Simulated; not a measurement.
# A two-dimensional sheet of ZrS₂: a line through a two-coordinate scan

How does the energy of a two-dimensional sheet of ZrS₂ (3 atoms in the cell) vary with thickness: height of S3 above S1, all heights scaled alike, at lattice constant a of the sheet (both vectors scaled alike) = 3.576 Å?

Computed with an electronic-structure code (DFT PBE+D3(BJ), scalar-relativistic, plane waves, PAW, unless a step's input says otherwise).

21 further runs of the same task are left out: 21 set aside as unsound or not needed. Runs told in other sessions of the task aren't counted.

## Step 1: Starting point

It takes space group P-3m1 (No. 164, trigonal). Conventional cell: a = 3.576 Å, b = 3.576 Å, c = 31.842 Å, α = 90.00°, β = 90.00°, γ = 120.00°. S (site symmetry 3m) has 3 Zr at 2.46 Å in its first shell of neighbours. Zr (site symmetry -3m) has 6 S at 2.46 Å in its first shell of neighbours.

Structure file:

```cif
data_structure
_symmetry_space_group_name_H-M 'P-3m1'
_symmetry_Int_Tables_number 164
_cell_length_a 3.5760
_cell_length_b 3.5760
_cell_length_c 31.8416
_cell_angle_alpha 90.000
_cell_angle_beta 90.000
_cell_angle_gamma 120.000
_cell_volume 352.63
loop_
_atom_site_label
_atom_site_type_symbol
_atom_site_symmetry_multiplicity
_atom_site_Wyckoff_symbol
_atom_site_fract_x
_atom_site_fract_y
_atom_site_fract_z
_atom_site_occupancy
S1 S 2 d 0.66667 0.33333 0.45776 1
Zr1 Zr 1 b 0.00000 0.00000 0.50000 1
```

This is the geometry of the first run shown, built on a cell relaxed beforehand with the same method.

## Step 2: The scan

Atoms count from 1 in the order of the input.

The lattice constant and the thickness of a sheet are varied, nothing relaxed.

First coordinate, lattice constant a of the sheet (both vectors scaled alike): 7 values from 3.430 to 3.868 Å. Second coordinate, thickness: height of S3 above S1, all heights scaled alike: 7 values from 2.690 to 3.145 Å.

Nothing else is relaxed. Points are written as (first, second).

## Step 3: The run at (3.576 Å, 2.690 Å)

The sheet is isolated along c: the input cuts the Coulomb interaction between periodic copies.

Contents of input.yaml:

```yaml
crystal:
  lattice:
    - [3.576, 0.0, 0.0]
    - [-1.788, 3.0969068439, 0.0]
    - [0.0, 0.0, 31.8416303012]
  atoms:
    - { symbol: S, position: [0.6666666667, 0.3333333333, 0.4577597005] }
    - { symbol: Zr, position: [0.0, 0.0, 0.5] }
    - { symbol: S, position: [0.3333333333, 0.6666666667, 0.5422402995] }
  periodic: [true, true, false]
basis:
  ecutwfc: 420
kpoints:
  mp_grid: { grid: [9, 9, 1] }
hamiltonian:
  xc: pbe
  pseudopotentials: { kind: paw, paw: { folder: soft_1 } }
  dispersion: d3bj
scf:
  occupations: { method: gaussian, width: 0.02 }
output:
  forces: true
  stress: true
  eigenvalues: true
```

Started as:

```bash
> dft run input.yaml --threads 1 --pin off --max-ram 3072MiB --backend cpu --events-out ev --progress --plain --runs-dir out
```

The log of the run:

```text
Warning: RAYON_NUM_THREADS=1 ignored (pool sized by the plan → 1); use --threads N
Engine: dft, aarch64-unknown-linux-gnu
Pseudopotentials: kind: paw
Pseudopotential: S, paw, valence charge 6, recommended cutoff 420 eV (normal), <dir>
Pseudopotential: Zr, paw, valence charge 12, recommended cutoff 420 eV (normal), <dir>
Functional definition: PBE
  parameter kappa = 0.804
  parameter beta = 0.06672455060314922
  exchange = pbe_x(kappa = kappa, mu = beta*pi^2/3)
  correlation = pbe_c(beta = beta)
Crystal: 3 atoms, lattice volume = 352.631 Å³
Basis set: ecut = 420 eV, 6785 PW (Γ), exchange–correlation on 48×48×432 points (8 copies of the dense FFT grid, shifted against one another)
Bands: 16, of which v1, the nominal top of the filled ones, is band 12 counted from 1 (11 counted from 0)
Symmetry: 12 space group operations
Space group: P-3m1 (ITA 164), of the structure as read, at distance tolerance 7.1e-5 Å
k-points: 12 of 81
Non-local potential: S, projectors of the file, l = 0: 2, l = 1: 2, l = 2: 1
Non-local potential: Zr, projectors of the file, l = 0: 3, l = 1: 2, l = 2: 2, l = 3: 1
PAW form: soft (Blöchl's): semilocal exchange-correlation on the pseudo side does not see the compensation charge
PAW one-centre angular grid: S, 110 points (default); XC on 64 Gauss nodes
PAW one-centre angular grid: Zr, 590 points (default); XC on 64 Gauss nodes
Initial density: superposition of atomic densities (neutral atoms: chi_scale 0, normalization atom)
Initial wavefunctions: pseudopotential atomic-orbital guess
Functional: x = pbe(κ = 0.804, μ = 0.2195149727645171), c = pbe(β = 0.06672455060314922)
SCF iter   1: F=—  HF=-5993.959006 eV  |F-HF|=—  |Δ(HF+E_count)|=         —  Δρ=2.23e-2  dr2=2.73e0  ethr=3.10e-3  ⟨swp⟩=19.2  Hψ=2243  notcnv=0
preconditioner: auto → none  [insulator: Δε(μ)=2.168 eV  Ē_g=8.899 eV  σ=0.020 eV  W_gap=1.00  n_scr=16 (ndim 8)  ℏωp=7.9 eV  f_vac=0.781  D(μ)=0.00/eV (n_scr^D=0)  ε∞_Penn≈1.8]
SCF iter   2: F=—  HF=-5993.119160 eV  |F-HF|=—  |Δ(HF+E_count)|=   8.40e-1  Δρ=8.34e-3  dr2=1.77e-1  ethr=3.10e-3  ⟨swp⟩=5.0  Hψ=700  notcnv=0
SCF iter   3: F=—  HF=-5993.097109 eV  |F-HF|=—  |Δ(HF+E_count)|=   2.21e-2  Δρ=4.05e-3  dr2=5.59e-2  ethr=7.35e-4  ⟨swp⟩=4.0  Hψ=484  notcnv=0
SCF iter   4: F=—  HF=-5993.105788 eV  |F-HF|=—  |Δ(HF+E_count)|=   8.68e-3  Δρ=2.46e-3  dr2=5.76e-2  ethr=2.33e-4  ⟨swp⟩=4.7  Hψ=511  notcnv=0
SCF iter   5: F=—  HF=-5993.094919 eV  |F-HF|=—  |Δ(HF+E_count)|=   1.09e-2  Δρ=4.15e-4  dr2=1.05e-3  ethr=2.33e-4  ⟨swp⟩=3.2  Hψ=364  notcnv=0
SCF iter   6: F=—  HF=-5993.095284 eV  |F-HF|=—  |Δ(HF+E_count)|=   3.65e-4  Δρ=1.99e-4  dr2=2.19e-4  ethr=4.38e-6  ⟨swp⟩=4.4  Hψ=558  notcnv=0
SCF iter   7: F=—  HF=-5993.095237 eV  |F-HF|=—  |Δ(HF+E_count)|=   4.67e-5  Δρ=9.28e-5  dr2=4.89e-5  ethr=9.14e-7  ⟨swp⟩=2.3  Hψ=295  notcnv=0
SCF iter   8: F=—  HF=-5993.095330 eV  |F-HF|=—  |Δ(HF+E_count)|=   9.28e-5  Δρ=1.20e-5  dr2=7.70e-7  ethr=2.04e-7  ⟨swp⟩=3.3  Hψ=355  notcnv=0
SCF iter   9: F=-5993.095330 eV  HF=-5993.095330 eV  |F-HF|=5.27e-8  |Δ(HF+E_count)|=   5.72e-8  Δρ=4.35e-6  dr2=7.78e-8  ethr=4.17e-10  ⟨swp⟩=12.8  Hψ=1457  notcnv=0
SCF 1 converged in 9 iterations: F = -5993.095330 eV  dr2 = 7.78e-8
SCF converged after 9 iterations
Free energy (F): -5993.095330 eV
Harris-Foulkes:  -5993.095330 eV  (|F-HF|=5.27e-8)
Internal energy: -5993.095330 eV  (E = F + TS)
E sigma→0 (E₀):  -5993.095330 eV
Fermi energy:    -5.626153 eV
--- Per-component energies (eV) ---
  E_band       = -483.486845
  E_kinetic    = 535.147178
  E_local      = -32455.234550  (includes V_loc(G=0)·N_el)
  E_nonlocal   = 142.506449
  E_hartree    = 15880.148851
  E_xc         = -335.982637
  E_vxc        = -352.642272  (∫ρ·V_xc dr)
  E_paw        = -4180.950154  (= ΣΔE_a)
  E_vpaw       = -113.547096  (= ΣTr[D̂ρ^β])
  E_aug_tail   = -0.000025  (compensation charges beyond the density's cutoff)
  E_ewald      = 14422.056173
  E_disp       = -0.786615  (pairwise vdW)
  E_smearing   = -0.000000  (= −TS)
  E_closure    = -0.000000  (closes the sum)
  Σ components = -5993.095330   (vs F -5993.095330, Δ=0.00e0)
--- Forces (eV/Å), atoms counted from 1 ---
  atom   1  S      0.00000000     0.00000000    -1.91594124
  atom   2  Zr     0.00000000     0.00000000     0.00000000
  atom   3  S      0.00000000    -0.00000000     1.91594124
  max |Σ_I F_I| component: 7.68e-29 eV/Å
--- 2D stress c σ (N/m, compression-positive) ---
        7.178743       0.000000       0.000000
        0.000000       7.178743       0.000000
        0.000000       0.000000       0.000000
  P = ½ c Tr σ = 7.1787 N/m
--- Band table (eV; the first three rows and the last of 12) ---
  k-point 0: bands = ["-54.7736", "-32.9473", "-32.7399", "-32.7399", "-19.1726", "-17.6114", "-10.3774", "-9.4831", "-9.4831", "-7.2110", "-6.3028", "-6.3028", "-4.6349", "-4.6349", "-3.2515", "-0.6317"]
  k-point 1: bands = ["-54.7701", "-32.9369", "-32.7873", "-32.7496", "-19.0161", "-17.6585", "-10.2085", "-9.6935", "-9.3840", "-7.1540", "-6.8825", "-6.6955", "-4.4899", "-4.1358", "-3.0974", "-1.0721"]
  k-point 2: bands = ["-54.7613", "-32.9159", "-32.8994", "-32.7741", "-18.6146", "-17.7639", "-10.0344", "-9.6875", "-9.1699", "-8.4957", "-7.2107", "-6.6165", "-4.6054", "-3.3738", "-2.7529", "-1.4304"]
  k-point 11: bands = ["-54.7401", "-33.0069", "-33.0069", "-32.8462", "-17.7562", "-17.7562", "-9.9051", "-9.9051", "-9.6493", "-8.2139", "-8.2139", "-7.8429", "-3.9497", "-2.7538", "-2.7538", "-0.4965"]
```

Wall time 5.7 s (1 thread of Arm Neoverse V1, shared host); peak memory 0.46 GiB.

This gives gap on the mesh 1.35 eV; ionisation potential 6.30 eV; electron affinity 4.95 eV.

## Step 4: The run at (3.576 Å, 2.765 Å)

input.yaml, as its differences from that of step 3:

```diff
@@ -6,5 +6,5 @@
   atoms:
-    - { symbol: S, position: [0.6666666667, 0.3333333333, 0.4577597005] }
+    - { symbol: S, position: [0.6666666667, 0.3333333333, 0.456581997] }
     - { symbol: Zr, position: [0.0, 0.0, 0.5] }
-    - { symbol: S, position: [0.3333333333, 0.6666666667, 0.5422402995] }
+    - { symbol: S, position: [0.3333333333, 0.6666666667, 0.543418003] }
   periodic: [true, true, false]
```

Started as:

```bash
> dft run input.yaml --threads 1 --pin off --max-ram 3072MiB --backend cpu --events-out ev --progress --plain --runs-dir out
```

The log of the run:

```text
[... 34 lines left out ...]
SCF 1 converged in 9 iterations: F = -5993.219737 eV  dr2 = 1.54e-9
SCF converged after 9 iterations
Free energy (F): -5993.219737 eV
Harris-Foulkes:  -5993.219737 eV  (|F-HF|=1.53e-10)
Internal energy: -5993.219737 eV  (E = F + TS)
E sigma→0 (E₀):  -5993.219737 eV
Fermi energy:    -5.683466 eV
--- Per-component energies (eV) ---
  E_band       = -483.630212
  E_kinetic    = 533.332693
  E_local      = -32335.490760  (includes V_loc(G=0)·N_el)
  E_nonlocal   = 142.291322
  E_hartree    = 15820.753341
  E_xc         = -335.391741
  E_vxc        = -351.858420  (∫ρ·V_xc dr)
  E_paw        = -4180.822679  (= ΣΔE_a)
  E_vpaw       = -113.409905  (= ΣTr[D̂ρ^β])
  E_aug_tail   = -0.000025  (compensation charges beyond the density's cutoff)
  E_ewald      = 14362.889183
  E_disp       = -0.781069  (pairwise vdW)
  E_smearing   = -0.000000  (= −TS)
  E_closure    = -0.000000  (closes the sum)
  Σ components = -5993.219737   (vs F -5993.219737, Δ=0.00e0)
--- Forces (eV/Å), atoms counted from 1 ---
  atom   1  S      0.00000000     0.00000000    -1.40389339
  atom   2  Zr     0.00000000     0.00000000     0.00000000
  atom   3  S      0.00000000    -0.00000000     1.40389339
  max |Σ_I F_I| component: 4.44e-16 eV/Å
--- 2D stress c σ (N/m, compression-positive) ---
        5.670439       0.000000       0.000000
        0.000000       5.670439       0.000000
        0.000000       0.000000       0.000000
  P = ½ c Tr σ = 5.6704 N/m
--- Band table (eV; the first three rows and the last of 12) ---
  k-point 0: bands = ["-54.8554", "-33.0081", "-32.8032", "-32.8032", "-19.0998", "-17.6557", "-10.3564", "-9.3191", "-9.3191", "-7.2511", "-6.2988", "-6.2988", "-4.6244", "-4.6244", "-3.4245", "-0.6541"]
  k-point 1: bands = ["-54.8520", "-32.9982", "-32.8485", "-32.8125", "-18.9490", "-17.6929", "-10.1859", "-9.5583", "-9.2274", "-7.1422", "-6.9277", "-6.6787", "-4.5070", "-4.1443", "-3.2582", "-1.2099"]
  k-point 2: bands = ["-54.8435", "-32.9761", "-32.9577", "-32.8362", "-18.5617", "-17.7750", "-9.9546", "-9.6442", "-9.0372", "-8.4888", "-7.1781", "-6.6880", "-4.6695", "-3.4067", "-2.8800", "-1.5145"]
  k-point 11: bands = ["-54.8229", "-33.0594", "-33.0594", "-32.9107", "-17.7299", "-17.7299", "-9.8535", "-9.8535", "-9.6192", "-8.2386", "-8.2386", "-7.8977", "-3.8778", "-2.8510", "-2.8510", "-0.5835"]
```

It took 5.1 s on 1 thread of Arm Neoverse V1, shared host; peak memory 0.46 GiB.

From the log: gap on the mesh 1.23 eV; ionisation potential 6.30 eV; electron affinity 5.07 eV.

## Step 5: Point (3.576 Å, 2.841 Å)

input.yaml, as its differences from that of step 4:

```diff
@@ -6,5 +6,5 @@
   atoms:
-    - { symbol: S, position: [0.6666666667, 0.3333333333, 0.456581997] }
+    - { symbol: S, position: [0.6666666667, 0.3333333333, 0.4553885908] }
     - { symbol: Zr, position: [0.0, 0.0, 0.5] }
-    - { symbol: S, position: [0.3333333333, 0.6666666667, 0.543418003] }
+    - { symbol: S, position: [0.3333333333, 0.6666666667, 0.5446114092] }
   periodic: [true, true, false]
@@ -24 +24,5 @@
   eigenvalues: true
+  write_density: true
+  write_potential: true
+  elf: true
+  volumetric_format: npy
```

Started as:

```bash
> dft run input.yaml --threads 1 --pin off --max-ram 3072MiB --backend cpu --events-out ev --progress --plain --runs-dir out
```

The log of the run:

```text
Warning: RAYON_NUM_THREADS=1 ignored (pool sized by the plan → 1); use --threads N
[... 9 set-up lines as earlier in the session ...]
Crystal: 3 atoms, lattice volume = 352.631 Å³
Basis set: ecut = 420 eV, 6785 PW (Γ), exchange–correlation on 48×48×432 points (8 copies of the dense FFT grid, shifted against one another)
Bands: 16, of which v1, the nominal top of the filled ones, is band 12 counted from 1 (11 counted from 0)
[... 2 set-up lines as earlier in the session ...]
k-points: 12 of 81
[... 8 set-up lines as earlier in the session ...]
SCF iter   1: F=—  HF=-5994.126333 eV  |F-HF|=—  |Δ(HF+E_count)|=         —  Δρ=2.20e-2  dr2=2.63e0  ethr=3.10e-3  ⟨swp⟩=18.4  Hψ=2191  notcnv=0
preconditioner: auto → none  [insulator: Δε(μ)=1.916 eV  Ē_g=8.746 eV  σ=0.020 eV  W_gap=1.00  n_scr=16 (ndim 8)  ℏωp=7.9 eV  f_vac=0.777  D(μ)=0.00/eV (n_scr^D=0)  ε∞_Penn≈1.8]
SCF iter   2: F=—  HF=-5993.353379 eV  |F-HF|=—  |Δ(HF+E_count)|=   7.73e-1  Δρ=9.09e-3  dr2=2.99e-1  ethr=3.10e-3  ⟨swp⟩=4.8  Hψ=681  notcnv=0
SCF iter   3: F=—  HF=-5993.330322 eV  |F-HF|=—  |Δ(HF+E_count)|=   2.31e-2  Δρ=4.92e-3  dr2=1.63e-1  ethr=1.24e-3  ⟨swp⟩=4.8  Hψ=533  notcnv=0
SCF iter   4: F=—  HF=-5993.305029 eV  |F-HF|=—  |Δ(HF+E_count)|=   2.53e-2  Δρ=2.36e-3  dr2=1.14e-2  ethr=6.80e-4  ⟨swp⟩=3.7  Hψ=394  notcnv=0
SCF iter   5: F=—  HF=-5993.306956 eV  |F-HF|=—  |Δ(HF+E_count)|=   1.93e-3  Δρ=8.86e-4  dr2=2.00e-3  ethr=4.75e-5  ⟨swp⟩=3.6  Hψ=464  notcnv=0
SCF iter   6: F=—  HF=-5993.307166 eV  |F-HF|=—  |Δ(HF+E_count)|=   2.10e-4  Δρ=1.64e-4  dr2=5.06e-5  ethr=8.33e-6  ⟨swp⟩=2.7  Hψ=365  notcnv=0
SCF iter   7: F=—  HF=-5993.307202 eV  |F-HF|=—  |Δ(HF+E_count)|=   3.52e-5  Δρ=3.26e-5  dr2=5.72e-6  ethr=2.11e-7  ⟨swp⟩=3.8  Hψ=445  notcnv=0
SCF iter   8: F=-5993.307201 eV  HF=-5993.307202 eV  |F-HF|=6.63e-8  |Δ(HF+E_count)|=   4.69e-8  Δρ=4.32e-6  dr2=8.81e-8  ethr=4.17e-10  ⟨swp⟩=19.2  Hψ=2536  notcnv=0
SCF 1 converged in 8 iterations: F = -5993.307201 eV  dr2 = 8.81e-8
SCF converged after 8 iterations
Free energy (F): -5993.307201 eV
Harris-Foulkes:  -5993.307202 eV  (|F-HF|=6.63e-8)
Internal energy: -5993.307201 eV  (E = F + TS)
E sigma→0 (E₀):  -5993.307201 eV
Fermi energy:    -5.733765 eV
--- Per-component energies (eV) ---
  E_band       = -483.729520
  E_kinetic    = 531.549584
  E_local      = -32213.234757  (includes V_loc(G=0)·N_el)
  E_nonlocal   = 142.094280
  E_hartree    = 15760.101029
  E_xc         = -334.800926
  E_vxc        = -351.074742  (∫ρ·V_xc dr)
  E_paw        = -4180.699931  (= ΣΔE_a)
  E_vpaw       = -113.278644  (= ΣTr[D̂ρ^β])
  E_aug_tail   = -0.000025  (compensation charges beyond the density's cutoff)
  E_ewald      = 14302.458863
  E_disp       = -0.775317  (pairwise vdW)
  E_smearing   = -0.000000  (= −TS)
  E_closure    = 0.000000  (closes the sum)
  Σ components = -5993.307201   (vs F -5993.307201, Δ=0.00e0)
--- Forces (eV/Å), atoms counted from 1 ---
  atom   1  S      0.00000000     0.00000000    -0.90064383
  atom   2  Zr     0.00000000     0.00000000     0.00000000
  atom   3  S     -0.00000000    -0.00000000     0.90064383
  max |Σ_I F_I| component: 1.11e-16 eV/Å
--- 2D stress c σ (N/m, compression-positive) ---
        4.280368       0.000000       0.000000
        0.000000       4.280368       0.000000
        0.000000       0.000000       0.000000
  P = ½ c Tr σ = 4.2804 N/m
--- Band table (eV; the first three rows and the last of 12) ---
  k-point 0: bands = ["-54.9371", "-33.0676", "-32.8680", "-32.8680", "-19.0281", "-17.6940", "-10.3335", "-9.1552", "-9.1552", "-7.2921", "-6.2874", "-6.2874", "-4.6144", "-4.6144", "-3.5945", "-0.7420"]
  k-point 1: bands = ["-54.9338", "-33.0580", "-32.9114", "-32.8771", "-18.8827", "-17.7218", "-10.1617", "-9.4236", "-9.0705", "-7.1245", "-6.9723", "-6.6556", "-4.5241", "-4.1531", "-3.4151", "-1.3498"]
  k-point 2: bands = ["-54.9255", "-33.0361", "-33.0168", "-32.9000", "-18.5086", "-17.7816", "-9.8805", "-9.5943", "-8.9032", "-8.4746", "-7.1401", "-6.7581", "-4.7319", "-3.4408", "-3.0061", "-1.6023"]
  k-point 11: bands = ["-54.9055", "-33.1142", "-33.1142", "-32.9740", "-17.7001", "-17.7001", "-9.7995", "-9.7995", "-9.5878", "-8.2597", "-8.2597", "-7.9453", "-3.8069", "-2.9523", "-2.9523", "-0.6732"]
```

Wall time 7.1 s (1 thread of Arm Neoverse V1, shared host); peak memory 0.47 GiB.

From the log: gap on the mesh 1.11 eV; ionisation potential 6.29 eV; electron affinity 5.18 eV.

Density in a lattice plane of the grid's cell (edges 3.58 and 31.84 Å, at 0.000 of the third edge), which holds Zr.

Ten even steps from '0' (0.00 e/Å³) to '9' (3.47 e/Å³):
```
000000
000000
000000
000000
000000
000000
000000
000000
000100
980008
000100
000000
000000
000000
000000
000000
000000
000000
000000
000000
```
Columns run along the first of these edges and rows up along the second, over one cell in 6 and 20 even steps from the bottom left corner. Atoms in the plane (fractional): Zr at (0.00, 0.50).

ELF in the same plane.

Values, 12 rows by 6 columns:
```
0.00 0.00 0.00 0.00 0.00 0.00
0.00 0.00 0.00 0.00 0.00 0.00
0.00 0.00 0.00 0.00 0.00 0.00
0.00 0.00 0.00 0.00 0.00 0.00
0.01 0.05 0.32 0.51 0.32 0.05
0.05 0.79 0.09 0.21 0.09 0.79
0.01 0.05 0.32 0.51 0.32 0.05
0.00 0.00 0.00 0.00 0.00 0.00
0.00 0.00 0.00 0.00 0.00 0.00
0.00 0.00 0.00 0.00 0.00 0.00
0.00 0.00 0.00 0.00 0.00 0.00
0.00 0.00 0.00 0.00 0.00 0.00
```
Columns run along the first of these edges and rows up along the second, over one cell in 6 and 12 even steps from the bottom left corner. Atoms in the plane (fractional): Zr at (0.00, 0.50).

Both are smooth fields of the valence electrons: close to the nuclei they are not physical.

Outside the cores ELF peaks at 0.91 beside S, off the lines to its neighbours, 1.0 Å from S.

## Step 6: Point (3.576 Å, 2.917 Å)

Contents of input.yaml:

```yaml
crystal:
  lattice:
    - [3.576, 0.0, 0.0]
    - [-1.788, 3.0969068439, 0.0]
    - [0.0, 0.0, 31.8416303012]
  atoms:
    - { symbol: S, position: [0.6666666667, 0.3333333333, 0.4541951845] }
    - { symbol: Zr, position: [0.0, 0.0, 0.5] }
    - { symbol: S, position: [0.3333333333, 0.6666666667, 0.5458048155] }
  periodic: [true, true, false]
basis:
  ecutwfc: 420
kpoints:
  mp_grid: { grid: [9, 9, 1] }
hamiltonian:
  xc: pbe
  pseudopotentials: { kind: paw, paw: { folder: soft_1 } }
  dispersion: d3bj
scf:
  occupations: { method: gaussian, width: 0.02 }
output:
  forces: true
  stress: true
  eigenvalues: true
```

Started as:

```bash
> dft run input.yaml --threads 1 --pin off --max-ram 3072MiB --backend cpu --events-out ev --progress --plain --runs-dir out
```

The log of the run:

```text
[... 34 lines left out ...]
SCF 1 converged in 9 iterations: F = -5993.357050 eV  dr2 = 2.72e-8
SCF converged after 9 iterations
Free energy (F): -5993.357050 eV
Harris-Foulkes:  -5993.357050 eV  (|F-HF|=2.33e-8)
Internal energy: -5993.357050 eV  (E = F + TS)
E sigma→0 (E₀):  -5993.357050 eV
Fermi energy:    -5.776970 eV
--- Per-component energies (eV) ---
  E_band       = -483.789837
  E_kinetic    = 529.826836
  E_local      = -32090.137777  (includes V_loc(G=0)·N_el)
  E_nonlocal   = 141.919132
  E_hartree    = 15699.026406
  E_xc         = -334.218060
  E_vxc        = -350.301698  (∫ρ·V_xc dr)
  E_paw        = -4180.585475  (= ΣΔE_a)
  E_vpaw       = -113.156797  (= ΣTr[D̂ρ^β])
  E_aug_tail   = -0.000025  (compensation charges beyond the density's cutoff)
  E_ewald      = 14241.581360
  E_disp       = -0.769447  (pairwise vdW)
  E_smearing   = -0.000000  (= −TS)
  E_closure    = -0.000000  (closes the sum)
  Σ components = -5993.357050   (vs F -5993.357050, Δ=0.00e0)
--- Forces (eV/Å), atoms counted from 1 ---
  atom   1  S      0.00000000     0.00000000    -0.41425119
  atom   2  Zr     0.00000000     0.00000000     0.00000000
  atom   3  S      0.00000000    -0.00000000     0.41425119
  max |Σ_I F_I| component: 7.78e-29 eV/Å
--- 2D stress c σ (N/m, compression-positive) ---
        3.022778       0.000000       0.000000
        0.000000       3.022778       0.000000
        0.000000       0.000000       0.000000
  P = ½ c Tr σ = 3.0228 N/m
--- Band table (eV; the first three rows and the last of 12) ---
  k-point 0: bands = ["-55.0184", "-33.1259", "-32.9342", "-32.9342", "-18.9579", "-17.7256", "-10.3098", "-8.9937", "-8.9937", "-7.3329", "-6.2692", "-6.2692", "-4.6059", "-4.6059", "-3.7596", "-0.9448"]
  k-point 1: bands = ["-55.0152", "-33.1167", "-32.9759", "-32.9430", "-18.8176", "-17.7448", "-10.1370", "-9.2915", "-8.9156", "-7.1017", "-7.0147", "-6.6267", "-4.5426", "-4.1630", "-3.5661", "-1.4895"]
  k-point 2: bands = ["-55.0071", "-33.0955", "-33.0773", "-32.9653", "-18.4557", "-17.7838", "-9.8146", "-9.5372", "-8.7697", "-8.4537", "-7.0975", "-6.8250", "-4.7926", "-3.4763", "-3.1299", "-1.6929"]
  k-point 11: bands = ["-54.9877", "-33.1712", "-33.1712", "-33.0361", "-17.6672", "-17.6672", "-9.7436", "-9.7436", "-9.5545", "-8.2772", "-8.2772", "-7.9853", "-3.7394", "-3.0560", "-3.0560", "-0.7658"]
```

It took 5.3 s on 1 thread of Arm Neoverse V1, shared host; peak memory 0.46 GiB.

From the log: gap on the mesh 0.98 eV; ionisation potential 6.27 eV; electron affinity 5.28 eV.

(Continued in part 2 of 2.)
